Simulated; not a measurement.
**ZrH (quartet): one geometry, many settings**

What do other methods and options give for ZrH (quartet) at this geometry, and how long do they take?

Method: the settings change from run to run; program: unnamed code, Gaussian basis.

19 further runs of the same task are left out: 8 for a known fault of the program, 2 that didn't finish, 9 set aside as unsound or not needed.

### Step 1. The geometry

The geometry is a PBE0/def2-TZVP stationary point (not a proven minimum). No spin-orbit coupling is included. Elements past krypton take def2 core potentials.

2 atoms, charge 0, spin multiplicity 4.

Atoms are counted from 1 here; the program's logs count them from 0.

Bond lengths: Zr1–H2 1.859 Å.

Geometry (Å):

```xyz
2

Zr    0.00000    0.00000    0.00000
H     0.00000    0.00000    1.85899
```

### Step 2. MP2 on ROHF/def2-TZVP

in.yaml

```yaml
crystal:
  periodic: [false, false, false]
  atoms:
    - {symbol: Zr, position_ang: [0.000000, 0.000000, 0.000000]}
    - {symbol: H, position_ang: [0.000000, 0.000000, 1.858985]}
basis:
  gaussian: {orbitals: def2-TZVP}
magnetization: {spin_polarized: false, initial_magnetization: 3}
correlation: {method: mp2, electrons: outside_noble_gas}
scf: {lower_state_search: off}
output: {forces: true}
```

Launch:

```
> dft run in.yaml --threads 1 --pin off --events-out ev --progress --plain --max-ram 2393MiB
```

Standard output:

```text
Functional definition: HF
  name "HF"
  cite "Fock, Z. Phys. 61, 126 (1930) doi:10.1007/BF01340294"
  parent pbe
  exchange = exact_x
  correlation = 0
these checks for a lower state are left out or cut short: starts, cluster_reference, orbital_swaps, neighbouring_geometries, increment
416 factors; integrals over basis functions are off by at most 1.3e-3 eV
mean field evaluation 1: about -1277.2907 eV, gradient 1.2e1 eV
mean field evaluation 2: about -1277.2995 eV, gradient 1.2e1 eV
mean field evaluation 4: about -1278.8017 eV, gradient 2.0e0 eV
mean field evaluation 8: about -1278.9077 eV, gradient 2.1e-1 eV
mean field evaluation 16: about -1278.9933 eV, gradient 6.6e-1 eV
mean field -1279.43803760 eV, -47.0184806475 hartree, gradient 2.1e-6 eV, S^2 3.750000; 1 other end points of the search recorded, 0 dependent functions left out
4 core orbitals not correlated: weight in the atoms' cores, before any rotation towards them, 0.999 or more for the frozen orbitals, at most 0.001 for the correlated occupied ones
reference -1279.43803760 eV, -47.0184806475 hartree; 4, 1 occupied and 38, 41 virtual orbitals, 416 factors
second order -1.19610616 eV of doubles, -0.00455640 eV of singles
the calculation of the forces begins
Total energy: -1280.63870015 eV, -47.0626041825 hartree
Atom 0 at     0.000000     0.000000     0.000000 Å, force     0.000000    -0.000000    -0.254324 eV/Å
Atom 1 at     0.000000     0.000000     1.858985 Å, force    -0.000000     0.000000     0.254324 eV/Å
Dipole moment:     0.000000    -0.000000    -0.515067 e Å
Checks for a lower state left out: starts, cluster_reference, orbital_swaps, neighbouring_geometries, increment
```

It took 0.6 s on 1 thread of Arm Neoverse V1, shared host.

### Step 3. NEVPT2(3,9)/def2-SVPD

in.yaml

```yaml
crystal:
  periodic: [false, false, false]
  atoms:
    - {symbol: Zr, position_ang: [0.000000, 0.000000, 0.000000]}
    - {symbol: H, position_ang: [0.000000, 0.000000, 1.858985]}
basis:
  gaussian: {orbitals: def2-SVPD}
magnetization: {spin_polarized: false, initial_magnetization: 3}
correlation: {method: sc_nevpt2, electrons: outside_noble_gas, active_space: {window: {electrons: 3, orbitals: 9}}}
```

Launched as before.

Standard output, shortened:

```text
Functional definition: HF
  name "HF"
  cite "Fock, Z. Phys. 61, 126 (1930) doi:10.1007/BF01340294"
  parent pbe
[...]
400 factors; integrals over basis functions are off by at most 1.2e-3 eV
[...]
mean field -1279.11445994 eV, -47.0065893879 hartree, gradient 1.9e-6 eV, S^2 3.750000; 27 other end points of the search recorded, 0 dependent functions left out
reference -1279.03020634 eV, -47.0034931250 hartree; 8, 5 occupied and 34, 37 virtual orbitals, 400 factors
state -1279.34244350 eV, -47.0149676292 hartree
state -1279.34244350 eV, -47.0149676292 hartree; corrected -1280.33351831 eV, -47.0513889566 hartree
state -1279.27370392 eV, -47.0124414960 hartree
state -1279.27370392 eV, -47.0124414960 hartree; corrected -1280.32558850 eV, -47.0510975415 hartree
state -1279.34244350 eV, -47.0149676292 hartree; corrected -1280.33351831 eV, -47.0513889566 hartree
the orbitals are reached from a further start. From the first start the search ends at -1279.27370392 eV, -47.0124414960 hartree
Total energy: -1280.33351831 eV, -47.0513889566 hartree
```

Wall time 16 s (1 thread of Arm Neoverse V1, shared host).

From the report: 46 determinants; active occupations 0.99, 0.99, 0.99, 0.01, 0.01, 0.00, 0.00, 0.00, 0.00.

### Step 4. BCCD on UHF/def2-mTZVP

in.yaml

```yaml
crystal:
  periodic: [false, false, false]
  atoms:
    - {symbol: Zr, position_ang: [0.000000, 0.000000, 0.000000]}
    - {symbol: H, position_ang: [0.000000, 0.000000, 1.858985]}
basis:
  gaussian: {orbitals: def2-mTZVP}
magnetization: {spin_polarized: true, initial_magnetization: 3}
correlation: {method: bccd, electrons: outside_noble_gas}
```

Launched as before.

Standard output, shortened:

```text
Functional definition: HF
  name "HF"
  cite "Fock, Z. Phys. 61, 126 (1930) doi:10.1007/BF01340294"
  parent pbe
[...]
426 factors; integrals over basis functions are off by at most 2.2e-4 eV
[...]
mean field -1279.33716062 eV, -47.0147734868 hartree, gradient 2.6e-6 eV, S^2 3.757540; 43 other end points of the search recorded, 0 dependent functions left out
determinant -1279.33716062 eV, -47.0147734868 hartree, with singles and doubles -1280.28302108 eV, -47.0495332175 hartree
determinant -1279.25029587 eV, -47.0115812664 hartree, with singles and doubles -1280.21150720 eV, -47.0469051312 hartree
determinant -1279.19631914 eV, -47.0095976579 hartree, with singles and doubles -1280.20795228 eV, -47.0467744900 hartree
determinant -1278.96197675 eV, -47.0009857341 hartree, with singles and doubles -1280.06297543 eV, -47.0414466894 hartree
[...]
determinant -1276.87072583 eV, -46.9241336801 hartree, with singles and doubles -1277.88830192 eV, -46.9615289117 hartree
determinant -1276.71853621 eV, -46.9185408148 hartree, with singles and doubles -1277.74653279 eV, -46.9563189924 hartree
determinant -1276.55519024 eV, -46.9125379612 hartree, with singles and doubles -1277.67855520 eV, -46.9538208619 hartree
determinant -1276.25139281 eV, -46.9013736114 hartree, with singles and doubles -1277.35698812 eV, -46.9420034897 hartree
4 core orbitals not correlated: weight in the atoms' cores, before any rotation towards them, 0.999 or more for the frozen orbitals, at most 0.001 for the correlated occupied ones
reference -1279.33716062 eV, -47.0147734868 hartree; 4, 1 occupied and 28, 31 virtual orbitals, 426 factors
second order -0.66704529 eV of doubles, -0.00000000 eV of singles
cycle   1  -0.96049176 eV  change    8.7e-5 eV  update   3.9e-3
[...]
cycle  19  -0.95904629 eV  change    1.1e-6 eV  update   4.4e-6
Total energy: -1280.29620691 eV, -47.0500177879 hartree
```

Wall time 9.5 s (1 thread of Arm Neoverse V1, shared host).

From the report: ⟨S²⟩ of the determinant 3.758 (pure quartet: 3.75); correlation -0.9590 eV; largest double amplitude 0.10.

### Step 5. The runs in one table

Where basis and cores are those of an earlier FCI/def2-TZVP run (-1281.0372 eV), and the state is the same kind, the miss against it is given.

```tsv
level	correlated	functions	energy (eV)	from FCI (meV)	time
MP2 on ROHF/def2-TZVP	outside noble gas	46	-1280.6387	398.5	0.6 s
NEVPT2(3,9)/def2-SVPD	outside noble gas	42	-1280.3335		16 s
BCCD on UHF/def2-mTZVP	outside noble gas	36	-1280.2962		9.5 s
```

### Step 6. Summary of results

| quantity | value |
| --- | --- |
| runs | 3 |
| quickest | MP2 on ROHF/def2-TZVP, 0.6 s |
| slowest | NEVPT2(3,9)/def2-SVPD, 16 s |

Total energies in different bases, with other cores or another treatment of relativity can't be set against each other. NEVPT2(3,9)/def2-SVPD took 26 times as long as MP2 on ROHF/def2-TZVP; the jobs differ in more than the method.
